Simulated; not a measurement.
# Cl2H2OSn: single points with varied inputs

Aim: run Cl2H2OSn under a spread of inputs, and see what each costs and gives.

Program: an electronic-structure code, Gaussian basis. Level of theory: the settings change from run to run. These are calculated values, not measurements.

1 further run of the same task is left out (it didn't finish).

## (1) The geometry

An earlier PBE0-D4 in a triple-zeta def2 set relaxation fixed the geometry. Sn takes a core potential in def2 sets; no spin-orbit term is included.

SMILES `[OH][SnH]([Cl])[Cl]`, 6 atoms, charge 0, spin multiplicity 1.

Atoms are counted from 1 here; the program's logs count them from 0.

Bond lengths: O1–Sn2 1.938 Å, O1–H5 0.961 Å, Sn2–Cl3 2.310 Å, Sn2–Cl4 2.310 Å, Sn2–H6 1.688 Å. Angles: Sn2–O1–H5 113.7°, O1–Sn2–Cl3 108.3°, O1–Sn2–Cl4 108.3°, O1–Sn2–H6 109.2°, Cl3–Sn2–Cl4 105.9°, Cl3–Sn2–H6 112.4°, Cl4–Sn2–H6 112.5°.

Geometry (Å):

```
O     0.09362    1.31133   -0.88038
Sn    0.03773   -0.09696    0.44996
Cl    1.66663   -1.65122   -0.06793
Cl   -1.98078   -1.20310    0.25145
H    -0.03069    0.99844   -1.78075
H     0.25568    0.57751    1.98155
```

## (2) LC-wPBE/def2-SVPD

This run has charge -1, multiplicity 2, a grid of angular degree 47, the search for lower states set to off.

Input file in.yaml:

```yaml
crystal:
  periodic: [false, false, false]
  atoms:
    - {symbol: O, position_ang: [0.093623, 1.311334, -0.880381]}
    - {symbol: Sn, position_ang: [0.037731, -0.096961, 0.449959]}
    - {symbol: Cl, position_ang: [1.666632, -1.651217, -0.067932]}
    - {symbol: Cl, position_ang: [-1.980782, -1.203099, 0.251455]}
    - {symbol: H, position_ang: [-0.030686, 0.998437, -1.780751]}
    - {symbol: H, position_ang: [0.255682, 0.577505, 1.981549]}
basis:
  gaussian: {orbitals: def2-SVPD, final_grid: {core_spheres: 20, valence_spheres: 16, degree: 47}}
total_charge: -1
magnetization: {spin_polarized: true, initial_magnetization: 1}
hamiltonian: {xc: {name: LC-wPBE}}
scf: {lower_state_search: off}
output: {forces: true}
```

The run is started by

```bash
dft run in.yaml --threads 2 --pin off --events-out ev --progress --plain --max-ram 32768MiB --backend cpu
```

Output, shortened:

```text
Functional definition: LC-wPBE
  name "LC-wPBE"
  cite "Vydrov & Scuseria, J. Chem. Phys. 125, 234109 (2006) doi:10.1063/1.2409292"
  cite "Heyd & Scuseria, J. Chem. Phys. 120, 7274 (2004) doi:10.1063/1.1668634"
  cite "Ernzerhof & Perdew, J. Chem. Phys. 109, 3313 (1998) doi:10.1063/1.476928"
  cite "Perdew, Burke & Ernzerhof, Phys. Rev. Lett. 77, 3865 (1996) doi:10.1103/PhysRevLett.77.3865"
  parent pbe
[...]
1218 factors; their error is unknown
513 factors; integrals over basis functions are off by at most 3.0e-5 eV
[...]
mean field -32942.99992469 eV, -1210.6329176649 hartree, gradient 2.8e-6 eV, S^2 0.757751; 0 other end points of the search recorded, 0 dependent functions left out
[...]
reference -32942.99992469 eV, -1210.6329176651 hartree; 34, 33 occupied and 91, 92 virtual orbitals, 1218 factors
Total energy: -32942.99992469 eV, -1210.6329176651 hartree
Atom 0 at     0.093623     1.311334    -0.880381 Å, force     0.144500     2.308333    -1.576636 eV/Å
Atom 1 at     0.037731    -0.096961     0.449959 Å, force     0.131813     0.391910     0.945377 eV/Å
Atom 2 at     1.666632    -1.651217    -0.067932 Å, force     2.835639    -2.240108    -0.713534 eV/Å
Atom 3 at    -1.980782    -1.203099     0.251455 Å, force    -3.372926    -1.479886    -0.170782 eV/Å
Atom 4 at    -0.030686     0.998437    -1.780751 Å, force    -0.003142    -0.042875     0.015253 eV/Å
Atom 5 at     0.255682     0.577505     1.981549 Å, force     0.264117     1.062627     1.500322 eV/Å
Dipole moment:     0.030781     0.250463     0.016256 e Å
Checks for a lower state left out: stability, starts, cluster_reference, orbital_swaps, neighbouring_geometries, increment
```

It took 9 s on 2 threads, shared host.

Largest force 3.687 eV/Å, ⟨S²⟩ 0.758.

## (3) CAM-B3LYP/def2-TZVPP

This run has D3(BJ) dispersion.

in.yaml, as its differences from that of step 2:

```diff
@@ -10,7 +10,4 @@
 basis:
-  gaussian: {orbitals: def2-SVPD, final_grid: {core_spheres: 20, valence_spheres: 16, degree: 47}}
-total_charge: -1
-magnetization: {spin_polarized: true, initial_magnetization: 1}
-hamiltonian: {xc: {name: LC-wPBE}}
-scf: {lower_state_search: off}
+  gaussian: {orbitals: def2-TZVPP}
+hamiltonian: {xc: {name: CAM-B3LYP}, dispersion: d3bj}
 output: {forces: true}
```

Same command.

Output, shortened:

```text
Functional definition: CAM-B3LYP
  name "CAM-B3LYP"
  cite "Yanai, Tew & Handy, Chem. Phys. Lett. 393, 51 (2004) doi:10.1016/j.cplett.2004.06.011"
  cite "Iikura, Tsuneda, Yanai & Hirao, J. Chem. Phys. 115, 3540 (2001) doi:10.1063/1.1383587"
  cite "Becke, Phys. Rev. A 38, 3098 (1988) doi:10.1103/PhysRevA.38.3098"
  cite "Lee, Yang & Parr, Phys. Rev. B 37, 785 (1988) doi:10.1103/PhysRevB.37.785"
  cite "Vosko, Wilk & Nusair, Can. J. Phys. 58, 1200 (1980) doi:10.1139/p80-159"
[...]
  # Exact exchange under (alpha + beta erf(omega r))/r, Becke's under what is left of 1/r.
[...]
1327 factors; their error is unknown
245 factors; integrals over basis functions are off by at most 1.4e-5 eV
[...]
mean field -32960.76275007 eV, -1211.2856894578 hartree, gradient 3.4e-5 eV, S^2 0.000000; 0 other end points of the search recorded, 0 dependent functions left out
[...]
reference -32960.76288111 eV, -1211.2856942732 hartree; 33, 33 occupied and 160, 160 virtual orbitals, 1327 factors
Total energy: -32960.91401116 eV, -1211.2912482001 hartree
Atom 0 at     0.093623     1.311334    -0.880381 Å, force    -0.016560    -0.096615    -0.038217 eV/Å
Atom 1 at     0.037731    -0.096961     0.449959 Å, force     0.018700     0.070947     0.103950 eV/Å
Atom 2 at     1.666632    -1.651217    -0.067932 Å, force     0.014600    -0.008036    -0.006176 eV/Å
Atom 3 at    -1.980782    -1.203099     0.251455 Å, force    -0.017025    -0.003961    -0.002940 eV/Å
Atom 4 at    -0.030686     0.998437    -1.780751 Å, force     0.011778     0.068949     0.025931 eV/Å
Atom 5 at     0.255682     0.577505     1.981549 Å, force    -0.011493    -0.031283    -0.082548 eV/Å
Dipole moment:     0.027385     0.165502     0.104684 e Å
```

Wall time 8 s (2 threads, shared host); peak memory 0.64 GiB.

Largest force 0.127 eV/Å, dipole 0.95 D.

## (4) B97M-V/def2-TZVPD

Options: coordinates scaled by 0.96.

Input file in.yaml:

```yaml
crystal:
  periodic: [false, false, false]
  atoms:
    - {symbol: O, position_ang: [0.089878, 1.258881, -0.845166]}
    - {symbol: Sn, position_ang: [0.036221, -0.093082, 0.431960]}
    - {symbol: Cl, position_ang: [1.599967, -1.585168, -0.065215]}
    - {symbol: Cl, position_ang: [-1.901550, -1.154975, 0.241397]}
    - {symbol: H, position_ang: [-0.029459, 0.958499, -1.709521]}
    - {symbol: H, position_ang: [0.245455, 0.554404, 1.902287]}
basis:
  gaussian: {orbitals: def2-TZVPD}
hamiltonian: {xc: {name: B97M-V}}
output: {forces: true}
```

The command is unchanged.

Output, shortened:

```text
Functional definition: B97M-V
  name "B97M-V"
  cite "Mardirossian & Head-Gordon, J. Chem. Phys. 142, 074111 (2015) doi:10.1063/1.4907719"
  cite "Becke, J. Chem. Phys. 107, 8554 (1997) doi:10.1063/1.475007"
  cite "Vydrov & Van Voorhis, J. Chem. Phys. 133, 244103 (2010) doi:10.1063/1.3521275"
  # Of w^i u^j: cxij and so on, Table III.
[...]
  gx(w, u) = cx00 + cx01*u + cx02*u^2 + (cx10 + cx11*u)*w
  gss(w, u) = css00 + css02*u^2 + css10*w + (css32*w^3 + css42*w^4)*u^2
  gos(w, u) = cos00 + cos01*u + cos03*u^3 + cos10*w + cos32*w^3*u^2
[...]
      + integral(e_c_pw_mod_opposite_spin*gos(b97_w_opposite, b97_u_opposite)) + vv10(b, c)
1250 factors; their error is unknown
[...]
mean field -32953.79445623 eV, -1211.0296093823 hartree, gradient 1.5e-5 eV, S^2 0.000000; 0 other end points of the search recorded, 0 dependent functions left out
[...]
reference -32953.79456054 eV, -1211.0296132157 hartree; 33, 33 occupied and 173, 173 virtual orbitals, 1250 factors
Total energy: -32953.79456054 eV, -1211.0296132157 hartree
Atom 0 at     0.089878     1.258881    -0.845166 Å, force     0.322789     2.295485     0.314991 eV/Å
Atom 1 at     0.036221    -0.093082     0.431960 Å, force     0.091701    -0.123842     1.206562 eV/Å
Atom 2 at     1.599967    -1.585168    -0.065215 Å, force     1.378599    -1.291814    -0.434397 eV/Å
Atom 3 at    -1.901550    -1.154975     0.241397 Å, force    -1.701930    -0.913108    -0.164128 eV/Å
Atom 4 at    -0.029459     0.958499    -1.709521 Å, force    -0.263002    -0.516224    -2.109850 eV/Å
Atom 5 at     0.245455     0.554404     1.902287 Å, force     0.171843     0.549504     1.186822 eV/Å
Dipole moment:     0.018526     0.130103     0.051606 e Å
```

It took 15 s on 2 threads, shared host.

Largest force 2.339 eV/Å, dipole 0.68 D.

## (5) revPBE/ANO-RCC-VTZP

This run has D3(BJ) with three-body dispersion, the search for lower states set to off.

Input file in.yaml:

```yaml
crystal:
  periodic: [false, false, false]
  atoms:
    - {symbol: O, position_ang: [0.093623, 1.311334, -0.880381]}
    - {symbol: Sn, position_ang: [0.037731, -0.096961, 0.449959]}
    - {symbol: Cl, position_ang: [1.666632, -1.651217, -0.067932]}
    - {symbol: Cl, position_ang: [-1.980782, -1.203099, 0.251455]}
    - {symbol: H, position_ang: [-0.030686, 0.998437, -1.780751]}
    - {symbol: H, position_ang: [0.255682, 0.577505, 1.981549]}
basis:
  gaussian: {orbitals: ANO-RCC-VTZP}
hamiltonian: {xc: {name: revPBE}, dispersion: d3bjatm}
scf: {lower_state_search: off}
output: {forces: true}
```

The command is unchanged.

Output, shortened:

```text
Functional definition: revPBE
  name "revPBE"
  cite "Zhang & Yang, Phys. Rev. Lett. 80, 890 (1998) doi:10.1103/PhysRevLett.80.890"
  cite "Perdew, Burke & Ernzerhof, Phys. Rev. Lett. 77, 3865 (1996) doi:10.1103/PhysRevLett.77.3865"
[...]
1630 factors; their error is unknown
[...]
mean field -195270.78913455 eV, -7176.0691414000 hartree, gradient 5.2e-6 eV, S^2 0.000000; 0 other end points of the search recorded, 0 dependent functions left out
[...]
reference -195270.78923748 eV, -7176.0691451826 hartree; 47, 47 occupied and 147, 147 virtual orbitals, 1630 factors
Total energy: -195271.12572884 eV, -7176.0815110120 hartree
Relativity: scalar
Atom 0 at     0.093623     1.311334    -0.880381 Å, force     0.092409     0.803551    -0.104545 eV/Å
Atom 1 at     0.037731    -0.096961     0.449959 Å, force     0.028486    -0.084591     0.442131 eV/Å
Atom 2 at     1.666632    -1.651217    -0.067932 Å, force     0.410536    -0.387045    -0.118611 eV/Å
Atom 3 at    -1.980782    -1.203099     0.251455 Å, force    -0.505556    -0.274393    -0.037971 eV/Å
Atom 4 at    -0.030686     0.998437    -1.780751 Å, force    -0.062205    -0.181077    -0.422766 eV/Å
Atom 5 at     0.255682     0.577505     1.981549 Å, force     0.036331     0.123555     0.241762 eV/Å
Dipole moment:     0.026289     0.165062     0.090679 e Å
Checks for a lower state left out: stability, starts, cluster_reference, orbital_swaps, neighbouring_geometries, increment
```

Run time: 8.5 s. Hardware: 2 threads, shared host; peak memory 0.43 GiB.

Largest force 0.816 eV/Å, dipole 0.91 D.

## (6) B2PLYP/STO-3G

This run has relativity set to scalar, high accuracy.

in.yaml, as its differences from that of step 5:

```diff
@@ -10,5 +10,5 @@
 basis:
-  gaussian: {orbitals: ANO-RCC-VTZP}
-hamiltonian: {xc: {name: revPBE}, dispersion: d3bjatm}
-scf: {lower_state_search: off}
+  gaussian: {orbitals: STO-3G}
+hamiltonian: {xc: {name: B2PLYP}, pseudopotentials: {relativity: scalar}}
+accuracy: high
 output: {forces: true}
```

Launched as before.

Output, shortened:

```text
Functional definition: B2PLYP
  name "B2PLYP"
  cite "Grimme, J. Chem. Phys. 124, 034108 (2006) doi:10.1063/1.2148954"
  cite "Becke, Phys. Rev. A 38, 3098 (1988) doi:10.1103/PhysRevA.38.3098"
  cite "Lee, Yang & Parr, Phys. Rev. B 37, 785 (1988) doi:10.1103/PhysRevB.37.785"
[...]
1024 factors; integrals over basis functions are off by at most 4.8e-9 eV
[...]
mean field -192024.77078738 eV, -7056.7801673716 hartree, gradient 7.2e-8 eV, S^2 0.000000; 0 other end points of the search recorded, 0 dependent functions left out
29 core orbitals not correlated: weight in the atoms' cores, before any rotation towards them, 1.000 or more for the frozen orbitals, at most 0.000 for the correlated occupied ones
reference -192024.77080866 eV, -7056.7801681538 hartree; 18, 18 occupied and 5, 5 virtual orbitals, 1024 factors
second order -2.86131578 eV of doubles, -0.00000000 eV of singles
[...]
Total energy: -192025.54336392 eV, -7056.8085590360 hartree
Relativity: scalar
Atom 0 at     0.093623     1.311334    -0.880381 Å, force     0.475304     1.181689     3.486031 eV/Å
Atom 1 at     0.037731    -0.096961     0.449959 Å, force     0.134098     1.055239     0.078559 eV/Å
Atom 2 at     1.666632    -1.651217    -0.067932 Å, force     0.149298    -0.183533     0.022769 eV/Å
Atom 3 at    -1.980782    -1.203099     0.251455 Å, force    -0.182981    -0.143129     0.053046 eV/Å
Atom 4 at    -0.030686     0.998437    -1.780751 Å, force    -0.446352    -1.480199    -2.768487 eV/Å
Atom 5 at     0.255682     0.577505     1.981549 Å, force    -0.129367    -0.430067    -0.871918 eV/Å
Dipole moment:     0.067854     0.516548     0.072258 e Å
```

Run time: 9.6 s. Hardware: 2 threads, shared host.

Largest force 3.711 eV/Å, dipole 2.53 D.

[end of part 1 of 2]
